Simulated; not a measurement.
# SnO: a listed cell, distorted in several ways

A set of self-consistent runs on SnO under random distortions, further strains and shifts, swapped elements, distortions that keep the symmetry, to map its energy surface near the listed cell.

Computed with an electronic-structure code (DFT PBE, scalar-relativistic, plane waves, PAW, unless a step's input says otherwise).

1 further run of the same task is left out (set aside as unsound or not needed).

## Step 1: The system as given

Symmetry: P4/nmm, No. 129, tetragonal system. The conventional cell has a = 3.802 Å, b = 3.802 Å, c = 4.836 Å, α = 90.00°, β = 90.00°, γ = 90.00°. Sn (site symmetry 4mm) has 4 O at 2.22 Å as nearest neighbours. O (site symmetry -4m2) is surrounded by 4 Sn at 2.22 Å.

Structure file:

```cif
data_structure
_symmetry_space_group_name_H-M 'P 1'
_symmetry_Int_Tables_number 1
_cell_length_a 3.8020
_cell_length_b 3.8020
_cell_length_c 4.8360
_cell_angle_alpha 90.000
_cell_angle_beta 90.000
_cell_angle_gamma 90.000
_cell_volume 69.91
loop_
_atom_site_label
_atom_site_type_symbol
_atom_site_fract_x
_atom_site_fract_y
_atom_site_fract_z
_atom_site_occupancy
Sn1 Sn 0.00000 0.50000 0.23850 1
Sn2 Sn 0.50000 0.00000 0.76150 1
O1 O 0.00000 0.00000 0.00000 1
O2 O 0.50000 0.50000 0.00000 1
```

The structure comes from the Crystallography Open Database.

## Step 2: A random distortion, cell strained

The change: strain xx, yy, zz, yz, xz, xy = -0.2, +0.0, +0.4, -0.5, +1.0, -3.0 %; atoms moved by 0.15 Å root mean square, at most 0.19 Å.

File input.yaml:

```yaml
crystal:
  lattice:
    - [3.79359758, -0.11406, 0.03988298]
    - [-0.11406, 3.80154376, -0.01927614]
    - [0.05072964, -0.02451852, 4.85345796]
  atoms:
    - { symbol: Sn, position: [0.0018490268, 0.515689111, 0.2005802316] }
    - { symbol: Sn, position: [0.4600184114, -0.0099631773, 0.7749780811] }
    - { symbol: O, position: [0.0089032088, 0.0033166754, 0.018997105] }
    - { symbol: O, position: [0.5292319832, 0.4909547607, 0.0054466501] }
basis:
  ecutwfc: 420
kpoints:
  mp_grid: { grid: [10, 10, 8] }
hamiltonian:
  xc: pbe
scf:
  occupations: { method: gaussian, width: 0.1 }
output:
  forces: true
  stress: true
  eigenvalues: true
```

Started as:

```sh
$ dft run input.yaml --threads 1 --pin off --max-ram 1331MiB --backend cpu --events-out ev --progress --plain --runs-dir out
```

Output:

```text
Warning: RAYON_NUM_THREADS=1 ignored (pool sized by the plan → 1); use --threads N
Engine: dft, x86_64-unknown-linux-gnu
Pseudopotentials: kind: paw
Pseudopotential: Sn, paw, valence charge 14, recommended cutoff 420 eV (normal), Sn.paw
Pseudopotential: O, paw, valence charge 6, recommended cutoff 420 eV (normal), O.paw
Functional definition: PBE
  parameter kappa = 0.804
  parameter beta = 0.06672455060314922
  exchange = pbe_x(kappa = kappa, mu = beta*pi^2/3)
  correlation = pbe_c(beta = beta)
Crystal: 4 atoms, lattice volume = 69.922 Å³
Basis set: ecut = 420 eV, 1373 PW (Γ), exchange–correlation on 54×54×72 points (8 copies of the dense FFT grid, shifted against one another)
Bands: 24, of which v1, the nominal top of the filled ones, is band 20 counted from 1 (19 counted from 0)
Symmetry: 1 space group operations
Space group: P1 (ITA 1), of the structure as read, at distance tolerance 4.1e-5 Å
k-points: 404 of 800 (time reversal used)
Non-local potential: Sn, projectors of the file, l = 0: 2, l = 1: 2, l = 2: 2, l = 3: 2
Non-local potential: O, projectors of the file, l = 0: 2, l = 1: 2, l = 2: 1
PAW form: soft (Blöchl's): semilocal exchange-correlation on the pseudo side does not see the compensation charge
PAW one-centre angular grid: Sn, 590 points (default); XC on 64 Gauss nodes
PAW one-centre angular grid: O, 110 points (default); XC on 64 Gauss nodes
Initial density: superposition of atomic densities (neutral atoms: chi_scale 0, normalization atom), corrected by the library's trained network
Initial wavefunctions: pseudopotential atomic-orbital guess
Functional: x = pbe(κ = 0.804, μ = 0.2195149727645171), c = pbe(β = 0.06672455060314922)
SCF iter   1: F=—  HF=-13182.572674 eV  |F-HF|=—  |Δ(HF+E_count)|=         —  Δρ=2.38e-3  dr2=2.91e-3  ethr=1.77e-3  ⟨swp⟩=5.9  Hψ=43879  notcnv=0
preconditioner: auto → Resta (q_TF=auto, 2.486 Å⁻¹)  ε∞=3.3  [insulator: Δε(μ)=0.674 eV  Ē_g=18.439 eV  σ=0.100 eV  W_gap=1.00  n_scr=18 (ndim 8)  ℏωp=28.1 eV  f_vac=0.021  D(μ)=0.00/eV (n_scr^D=0)  ε∞_Penn≈3.3]
SCF iter   2: F=—  HF=-13182.573541 eV  |F-HF|=—  |Δ(HF+E_count)|=   8.67e-4  Δρ=1.32e-3  dr2=7.01e-4  ethr=7.28e-6  ⟨swp⟩=2.0  Hψ=17708  notcnv=0
SCF iter   3: F=—  HF=-13182.574132 eV  |F-HF|=—  |Δ(HF+E_count)|=   5.90e-4  Δρ=5.89e-4  dr2=2.30e-4  ethr=1.75e-6  ⟨swp⟩=2.0  Hψ=12928  notcnv=0
SCF iter   4: F=—  HF=-13182.574218 eV  |F-HF|=—  |Δ(HF+E_count)|=   8.61e-5  Δρ=1.89e-4  dr2=2.28e-5  ethr=5.76e-7  ⟨swp⟩=2.0  Hψ=12991  notcnv=0
SCF iter   5: F=—  HF=-13182.574208 eV  |F-HF|=—  |Δ(HF+E_count)|=   9.45e-6  Δρ=7.70e-5  dr2=4.07e-6  ethr=5.71e-8  ⟨swp⟩=2.0  Hψ=12915  notcnv=0
SCF iter   6: F=—  HF=-13182.574210 eV  |F-HF|=—  |Δ(HF+E_count)|=   1.78e-6  Δρ=2.84e-5  dr2=4.46e-7  ethr=1.02e-8  ⟨swp⟩=2.0  Hψ=12913  notcnv=0
SCF iter   7: F=-13182.574210 eV  HF=-13182.574210 eV  |F-HF|=2.68e-8  |Δ(HF+E_count)|=   2.07e-7  Δρ=6.55e-6  dr2=2.52e-8  ethr=2.50e-10  ⟨swp⟩=6.1  Hψ=43415  notcnv=0
SCF 1 converged in 7 iterations: F = -13182.574210 eV  dr2 = 2.52e-8
SCF converged after 7 iterations
Free energy (F): -13182.574210 eV
Harris-Foulkes:  -13182.574210 eV  (|F-HF|=2.68e-8)
Internal energy: -13182.574210 eV  (E = F + TS)
E sigma→0 (E₀):  -13182.574210 eV
Fermi energy:    10.398208 eV
--- Per-component energies (eV) ---
  E_band       = -189.923665
  E_kinetic    = 731.109223
  E_local      = -2889.701138  (includes V_loc(G=0)·N_el)
  E_nonlocal   = 33.077117
  E_hartree    = 1551.360203
  E_xc         = -914.620988
  E_vxc        = -382.907874  (∫ρ·V_xc dr)
  E_paw        = -8590.727827  (= ΣΔE_a)
  E_vpaw       = -784.226197  (= ΣTr[D̂ρ^β])
  E_aug_tail   = 0.004912  (compensation charges beyond the density's cutoff)
  E_ewald      = -3103.075713
  E_smearing   = -0.000000  (= −TS)
  E_closure    = 0.000000  (closes the sum)
  Σ components = -13182.574210   (vs F -13182.574210, Δ=0.00e0)
--- Forces (eV/Å), atoms counted from 1 ---
  atom   1  Sn     0.33485516    -0.63981350     4.09341238
  atom   2  Sn     1.30526789     0.18171396    -2.23858963
  atom   3  O     -0.45132656     0.24343667    -0.88855496
  atom   4  O     -1.18882471     0.21467015    -0.96625719
  max |Σ_I F_I| component: 2.82e-5 eV/Å
--- Stress (GPa, compression-positive) ---
       15.455120       4.764991      -2.415146
        4.764991      16.163018      -1.187423
       -2.415144      -1.187421      13.676652
  P = ⅓ Tr σ = 15.0983 GPa (150.983 kbar)
--- Band table (eV; the first three rows and the last of 404) ---
  k-point 0: bands = ["-12.3852", "-11.7318", "-11.6379", "-11.6144", "-11.5824", "-11.5615", "-11.5412", "-11.3690", "-11.3606", "-11.3293", "-10.6694", "-7.6618", "1.9779", "2.9468", "3.2528", "4.0171", "5.7561", "6.1426", "6.6709", "9.9325", "11.8478", "13.5894", "15.0185", "15.5564"]
  k-point 1: bands = ["-12.3841", "-11.7325", "-11.6368", "-11.6139", "-11.5833", "-11.5597", "-11.5407", "-11.3712", "-11.3623", "-11.3296", "-10.6650", "-7.6617", "1.7594", "2.9580", "3.1985", "4.4458", "5.7549", "6.1352", "6.6692", "9.8342", "11.6178", "13.6884", "14.6439", "15.1553"]
  k-point 2: bands = ["-12.3815", "-11.7343", "-11.6337", "-11.6131", "-11.5852", "-11.5554", "-11.5395", "-11.3768", "-11.3663", "-11.3305", "-10.6543", "-7.6615", "1.3656", "2.9839", "3.1794", "5.3097", "5.7524", "6.1174", "6.6648", "9.4316", "11.3162", "13.6756", "14.0975", "14.6223"]
  k-point 403: bands = ["-12.2748", "-12.1375", "-11.6213", "-11.5861", "-11.5193", "-11.4462", "-11.4232", "-11.4077", "-11.3857", "-11.3042", "-8.9367", "-8.7325", "-0.0959", "0.7356", "4.0422", "4.3536", "6.6366", "7.1743", "7.3777", "8.2974", "12.6925", "12.9012", "13.8569", "14.4835"]
```

Run time: 2.3 min. Hardware: 1 thread of an x86-64 CPU, shared host; peak memory 0.83 GiB.

## Step 3: A change within the space group

What differs from the listed cell: strain xx, yy, zz, yz, xz, xy = +5.8, +5.8, -0.2, +0.0, +0.0, +0.0 %; atoms moved by 0.10 Å root mean square, at most 0.14 Å.

File input.yaml:

```yaml
crystal:
  lattice:
    - [4.0219457, 0.0, 0.0]
    - [0.0, 4.0219457, 0.0]
    - [0.0, 0.0, 4.8256026]
  atoms:
    - { symbol: Sn, position: [0.0, 0.5, 0.2092565434] }
    - { symbol: Sn, position: [0.5, 0.0, 0.7907434566] }
    - { symbol: O, position: [0.0, 0.0, 0.0] }
    - { symbol: O, position: [0.5, 0.5, 0.0] }
basis:
  ecutwfc: 420
kpoints:
  mp_grid: { grid: [12, 12, 10] }
hamiltonian:
  xc: pbe
scf:
  occupations: { method: gaussian, width: 0.1 }
output:
  forces: true
  stress: true
  eigenvalues: true
```

Started as:

```sh
$ dft run input.yaml --threads 1 --pin off --max-ram 1331MiB --backend cpu --events-out ev --progress --plain --runs-dir out
```

Output:

```text
Warning: RAYON_NUM_THREADS=1 ignored (pool sized by the plan → 1); use --threads N
Engine: dft, x86_64-unknown-linux-gnu
Pseudopotentials: kind: paw
Pseudopotential: Sn, paw, valence charge 14, recommended cutoff 420 eV (normal), Sn.paw
Pseudopotential: O, paw, valence charge 6, recommended cutoff 420 eV (normal), O.paw
Functional definition: PBE
  parameter kappa = 0.804
  parameter beta = 0.06672455060314922
  exchange = pbe_x(kappa = kappa, mu = beta*pi^2/3)
  correlation = pbe_c(beta = beta)
Crystal: 4 atoms, lattice volume = 78.059 Å³
Basis set: ecut = 420 eV, 1545 PW (Γ), exchange–correlation on 54×54×72 points (8 copies of the dense FFT grid, shifted against one another)
Bands: 24, of which v1, the nominal top of the filled ones, is band 20 counted from 1 (19 counted from 0)
Symmetry: 16 space group operations
Space group: P4/nmm (ITA 129), of the structure as read, at distance tolerance 4.3e-5 Å
k-points: 168 of 1440
Non-local potential: Sn, projectors of the file, l = 0: 2, l = 1: 2, l = 2: 2, l = 3: 2
Non-local potential: O, projectors of the file, l = 0: 2, l = 1: 2, l = 2: 1
PAW form: soft (Blöchl's): semilocal exchange-correlation on the pseudo side does not see the compensation charge
PAW one-centre angular grid: Sn, 590 points (default); XC on 64 Gauss nodes
PAW one-centre angular grid: O, 110 points (default); XC on 64 Gauss nodes
Initial density: superposition of atomic densities (neutral atoms: chi_scale 0, normalization atom), corrected by the library's trained network
Initial wavefunctions: pseudopotential atomic-orbital guess
Functional: x = pbe(κ = 0.804, μ = 0.2195149727645171), c = pbe(β = 0.06672455060314922)
SCF iter   1: F=—  HF=-13183.177801 eV  |F-HF|=—  |Δ(HF+E_count)|=         —  Δρ=2.08e-3  dr2=1.79e-3  ethr=1.77e-3  ⟨swp⟩=5.9  Hψ=18478  notcnv=0
preconditioner: auto → Resta (q_TF=auto, 2.441 Å⁻¹)  ε∞=3.2  [insulator: Δε(μ)=1.090 eV  Ē_g=17.858 eV  σ=0.100 eV  W_gap=1.00  n_scr=18 (ndim 8)  ℏωp=26.6 eV  f_vac=0.037  D(μ)=0.00/eV (n_scr^D=0)  ε∞_Penn≈3.2]
SCF iter   2: F=—  HF=-13183.178163 eV  |F-HF|=—  |Δ(HF+E_count)|=   3.63e-4  Δρ=1.16e-3  dr2=5.44e-4  ethr=4.47e-6  ⟨swp⟩=2.0  Hψ=8035  notcnv=0
SCF iter   3: F=—  HF=-13183.178870 eV  |F-HF|=—  |Δ(HF+E_count)|=   7.06e-4  Δρ=4.99e-4  dr2=1.82e-4  ethr=1.36e-6  ⟨swp⟩=2.2  Hψ=5969  notcnv=0
SCF iter   4: F=—  HF=-13183.178934 eV  |F-HF|=—  |Δ(HF+E_count)|=   6.48e-5  Δρ=1.32e-4  dr2=1.35e-5  ethr=4.54e-7  ⟨swp⟩=2.0  Hψ=5584  notcnv=0
SCF iter   5: F=—  HF=-13183.178928 eV  |F-HF|=—  |Δ(HF+E_count)|=   5.99e-6  Δρ=4.58e-5  dr2=1.63e-6  ethr=3.37e-8  ⟨swp⟩=2.1  Hψ=7265  notcnv=0
SCF iter   6: F=—  HF=-13183.178930 eV  |F-HF|=—  |Δ(HF+E_count)|=   1.71e-6  Δρ=1.68e-5  dr2=2.22e-7  ethr=4.07e-9  ⟨swp⟩=2.0  Hψ=5376  notcnv=0
SCF iter   7: F=-13183.178930 eV  HF=-13183.178930 eV  |F-HF|=8.22e-9  |Δ(HF+E_count)|=   1.91e-7  Δρ=5.08e-6  dr2=2.07e-8  ethr=2.50e-10  ⟨swp⟩=5.9  Hψ=16560  notcnv=0
SCF 1 converged in 7 iterations: F = -13183.178930 eV  dr2 = 2.07e-8
SCF converged after 7 iterations
Free energy (F): -13183.178930 eV
Harris-Foulkes:  -13183.178930 eV  (|F-HF|=8.22e-9)
Internal energy: -13183.178930 eV  (E = F + TS)
E sigma→0 (E₀):  -13183.178930 eV
Fermi energy:    8.586557 eV
--- Per-component energies (eV) ---
  E_band       = -239.255976
  E_kinetic    = 721.947320
  E_local      = -2992.052713  (includes V_loc(G=0)·N_el)
  E_nonlocal   = 31.648735
  E_hartree    = 1579.223046
  E_xc         = -912.793638
  E_vxc        = -380.140482  (∫ρ·V_xc dr)
  E_paw        = -8587.176366  (= ΣΔE_a)
  E_vpaw       = -779.111831  (= ΣTr[D̂ρ^β])
  E_aug_tail   = 0.004782  (compensation charges beyond the density's cutoff)
  E_ewald      = -3023.980095
  E_smearing   = -0.000000  (= −TS)
  E_closure    = 0.000000  (closes the sum)
  Σ components = -13183.178930   (vs F -13183.178930, Δ=0.00e0)
--- Forces (eV/Å), atoms counted from 1 ---
  atom   1  Sn     0.00000000     0.00000000     1.32921584
  atom   2  Sn    -0.00000000     0.00000000    -1.32921584
  atom   3  O      0.00000000     0.00000000    -0.00000000
  atom   4  O     -0.00000000     0.00000000     0.00000000
  max |Σ_I F_I| component: 0.00e0 eV/Å
--- Stress (GPa, compression-positive) ---
       -0.528864       0.000000      -0.000000
        0.000000      -0.528864      -0.000000
       -0.000000      -0.000000       5.067512
  P = ⅓ Tr σ = 1.3366 GPa (13.366 kbar)
--- Band table (eV; the first three rows and the last of 168) ---
  k-point 0: bands = ["-13.4543", "-13.0242", "-13.0242", "-12.9900", "-12.9866", "-12.9849", "-12.9789", "-12.9219", "-12.9219", "-12.9148", "-11.2650", "-9.0761", "1.5616", "2.2223", "2.2223", "2.6613", "4.9315", "4.9315", "5.2279", "7.7900", "9.8254", "12.1999", "13.4583", "13.4583"]
  k-point 1: bands = ["-13.4536", "-13.0230", "-13.0230", "-12.9923", "-12.9843", "-12.9843", "-12.9795", "-12.9232", "-12.9232", "-12.9154", "-11.2623", "-9.0762", "1.3373", "2.2304", "2.2304", "2.9537", "4.9311", "4.9311", "5.2199", "7.7776", "9.7026", "12.1954", "13.0900", "13.0900"]
  k-point 2: bands = ["-13.4518", "-13.0200", "-13.0200", "-12.9953", "-12.9827", "-12.9811", "-12.9810", "-12.9269", "-12.9269", "-12.9169", "-11.2552", "-9.0762", "0.9647", "2.2514", "2.2514", "3.5231", "4.9295", "4.9295", "5.1993", "7.7113", "9.4375", "12.0836", "12.5879", "12.5879"]
  k-point 167: bands = ["-13.2923", "-13.2923", "-12.9745", "-12.9745", "-12.9652", "-12.9652", "-12.9286", "-12.9286", "-12.9234", "-12.9234", "-9.9606", "-9.9606", "-0.3866", "-0.3866", "3.5020", "3.5020", "5.6443", "5.6443", "6.2501", "6.2501", "11.5460", "11.5460", "12.1683", "12.1683"]
```

Wall time 42 s (1 thread of an x86-64 CPU, shared host); peak memory 0.52 GiB.

## Step 4: A change within the space group

Against the listed cell: strain xx, yy, zz, yz, xz, xy = +6.5, +6.5, -2.5, +0.0, +0.0, +0.0 %; atoms moved by 0.15 Å root mean square, at most 0.21 Å.

File input.yaml:

```yaml
crystal:
  lattice:
    - [4.0495102, 0.0, 0.0]
    - [0.0, 4.0495102, 0.0]
    - [0.0, 0.0, 4.7155836]
  atoms:
    - { symbol: Sn, position: [0.0, 0.5, 0.1946348151] }
    - { symbol: Sn, position: [0.5, 0.0, 0.8053651849] }
    - { symbol: O, position: [0.0, 0.0, 0.0] }
    - { symbol: O, position: [0.5, 0.5, 0.0] }
basis:
  ecutwfc: 420
kpoints:
  mp_grid: { grid: [12, 12, 10] }
hamiltonian:
  xc: pbe
scf:
  occupations: { method: gaussian, width: 0.1 }
output:
  forces: true
  stress: true
  eigenvalues: true
```

Started as:

```sh
$ dft run input.yaml --threads 1 --pin off --max-ram 1331MiB --backend cpu --events-out ev --progress --plain --runs-dir out
```

Output:

```text
Warning: RAYON_NUM_THREADS=1 ignored (pool sized by the plan → 1); use --threads N
Engine: dft, x86_64-unknown-linux-gnu
Pseudopotentials: kind: paw
Pseudopotential: Sn, paw, valence charge 14, recommended cutoff 420 eV (normal), Sn.paw
Pseudopotential: O, paw, valence charge 6, recommended cutoff 420 eV (normal), O.paw
Functional definition: PBE
  parameter kappa = 0.804
  parameter beta = 0.06672455060314922
  exchange = pbe_x(kappa = kappa, mu = beta*pi^2/3)
  correlation = pbe_c(beta = beta)
Crystal: 4 atoms, lattice volume = 77.329 Å³
Basis set: ecut = 420 eV, 1511 PW (Γ), exchange–correlation on 60×60×64 points (8 copies of the dense FFT grid, shifted against one another)
Bands: 24, of which v1, the nominal top of the filled ones, is band 20 counted from 1 (19 counted from 0)
Symmetry: 16 space group operations
Space group: P4/nmm (ITA 129), of the structure as read, at distance tolerance 4.3e-5 Å
k-points: 168 of 1440
Non-local potential: Sn, projectors of the file, l = 0: 2, l = 1: 2, l = 2: 2, l = 3: 2
Non-local potential: O, projectors of the file, l = 0: 2, l = 1: 2, l = 2: 1
PAW form: soft (Blöchl's): semilocal exchange-correlation on the pseudo side does not see the compensation charge
PAW one-centre angular grid: Sn, 590 points (default); XC on 64 Gauss nodes
PAW one-centre angular grid: O, 110 points (default); XC on 64 Gauss nodes
Initial density: superposition of atomic densities (neutral atoms: chi_scale 0, normalization atom), corrected by the library's trained network
Initial wavefunctions: pseudopotential atomic-orbital guess
Functional: x = pbe(κ = 0.804, μ = 0.2195149727645171), c = pbe(β = 0.06672455060314922)
SCF iter   1: F=—  HF=-13182.855281 eV  |F-HF|=—  |Δ(HF+E_count)|=         —  Δρ=2.68e-3  dr2=2.31e-3  ethr=1.77e-3  ⟨swp⟩=5.9  Hψ=18130  notcnv=0
preconditioner: auto → Resta (q_TF=auto, 2.444 Å⁻¹)  ε∞=3.2  [insulator: Δε(μ)=0.746 eV  Ē_g=17.990 eV  σ=0.100 eV  W_gap=1.00  n_scr=18 (ndim 8)  ℏωp=26.7 eV  f_vac=0.036  D(μ)=0.00/eV (n_scr^D=0)  ε∞_Penn≈3.2]
SCF iter   2: F=—  HF=-13182.856412 eV  |F-HF|=—  |Δ(HF+E_count)|=   1.13e-3  Δρ=1.45e-3  dr2=7.08e-4  ethr=5.78e-6  ⟨swp⟩=2.0  Hψ=7330  notcnv=0
SCF iter   3: F=—  HF=-13182.857348 eV  |F-HF|=—  |Δ(HF+E_count)|=   9.36e-4  Δρ=5.26e-4  dr2=1.89e-4  ethr=1.77e-6  ⟨swp⟩=2.0  Hψ=5440  notcnv=0
SCF iter   4: F=—  HF=-13182.857369 eV  |F-HF|=—  |Δ(HF+E_count)|=   2.14e-5  Δρ=1.49e-4  dr2=1.89e-5  ethr=4.71e-7  ⟨swp⟩=2.0  Hψ=5619  notcnv=0
SCF iter   5: F=—  HF=-13182.857325 eV  |F-HF|=—  |Δ(HF+E_count)|=   4.44e-5  Δρ=4.46e-5  dr2=1.63e-6  ethr=4.72e-8  ⟨swp⟩=2.0  Hψ=5289  notcnv=0
SCF iter   6: F=—  HF=-13182.857327 eV  |F-HF|=—  |Δ(HF+E_count)|=   2.33e-6  Δρ=1.28e-5  dr2=1.38e-7  ethr=4.07e-9  ⟨swp⟩=2.7  Hψ=6667  notcnv=0
SCF iter   7: F=-13182.857327 eV  HF=-13182.857327 eV  |F-HF|=4.15e-9  |Δ(HF+E_count)|=   1.05e-7  Δρ=2.66e-6  dr2=7.38e-9  ethr=2.50e-10  ⟨swp⟩=5.8  Hψ=16023  notcnv=0
SCF 1 converged in 7 iterations: F = -13182.857327 eV  dr2 = 7.38e-9
SCF converged after 7 iterations
Free energy (F): -13182.857327 eV
Harris-Foulkes:  -13182.857327 eV  (|F-HF|=4.15e-9)
Internal energy: -13182.857327 eV  (E = F + TS)
E sigma→0 (E₀):  -13182.857327 eV
Fermi energy:    8.533504 eV
--- Per-component energies (eV) ---
  E_band       = -237.282381
  E_kinetic    = 724.371382
  E_local      = -3040.738236  (includes V_loc(G=0)·N_el)
  E_nonlocal   = 31.881743
  E_hartree    = 1603.806296
  E_xc         = -913.539242
  E_vxc        = -381.127596  (∫ρ·V_xc dr)
  E_paw        = -8587.389959  (= ΣΔE_a)
  E_vpaw       = -779.287332  (= ΣTr[D̂ρ^β])
  E_aug_tail   = 0.004790  (compensation charges beyond the density's cutoff)
  E_ewald      = -3001.254101
  E_smearing   = -0.000000  (= −TS)
  E_closure    = 0.000000  (closes the sum)
  Σ components = -13182.857327   (vs F -13182.857327, Δ=0.00e0)
--- Forces (eV/Å), atoms counted from 1 ---
  atom   1  Sn     0.00000000     0.00000000     2.32898211
  atom   2  Sn     0.00000000     0.00000000    -2.32898211
  atom   3  O      0.00000000     0.00000000    -0.00000000
  atom   4  O     -0.00000000     0.00000000     0.00000000
  max |Σ_I F_I| component: 0.00e0 eV/Å
--- Stress (GPa, compression-positive) ---
        3.831974       0.000000       0.000000
        0.000000       3.831974       0.000000
        0.000000       0.000000       7.983361
  P = ⅓ Tr σ = 5.2158 GPa (52.158 kbar)
--- Band table (eV; the first three rows and the last of 168) ---
  k-point 0: bands = ["-13.4693", "-12.9398", "-12.9109", "-12.9109", "-12.8725", "-12.8715", "-12.8449", "-12.7985", "-12.7985", "-12.7719", "-11.3262", "-9.0329", "1.8141", "1.9758", "1.9758", "3.0323", "4.6786", "4.6786", "5.2475", "7.6466", "9.8770", "12.2498", "13.8626", "13.8626"]
  k-point 1: bands = ["-13.4688", "-12.9408", "-12.9100", "-12.9100", "-12.8720", "-12.8704", "-12.8454", "-12.7997", "-12.7997", "-12.7723", "-11.3232", "-9.0329", "1.6122", "1.9838", "1.9838", "3.2928", "4.6782", "4.6782", "5.2387", "7.6557", "9.7416", "12.2391", "13.4990", "13.4990"]
  k-point 2: bands = ["-13.4672", "-12.9432", "-12.9075", "-12.9075", "-12.8708", "-12.8677", "-12.8467", "-12.8029", "-12.8029", "-12.7736", "-11.3151", "-9.0330", "1.2584", "2.0045", "2.0045", "3.8164", "4.6775", "4.6775", "5.2154", "7.6666", "9.4279", "12.1093", "12.9956", "12.9956"]
  k-point 167: bands = ["-13.2192", "-13.2192", "-12.8522", "-12.8522", "-12.8486", "-12.8486", "-12.8096", "-12.8096", "-12.7924", "-12.7924", "-10.0586", "-10.0586", "-0.5745", "-0.5745", "3.5861", "3.5861", "5.4728", "5.4728", "6.5820", "6.5820", "12.0396", "12.0396", "12.2729", "12.2729"]
```

Wall time 40 s (1 thread of an x86-64 CPU, shared host); peak memory 0.52 GiB.

(Part 1 of 2 ends here.)
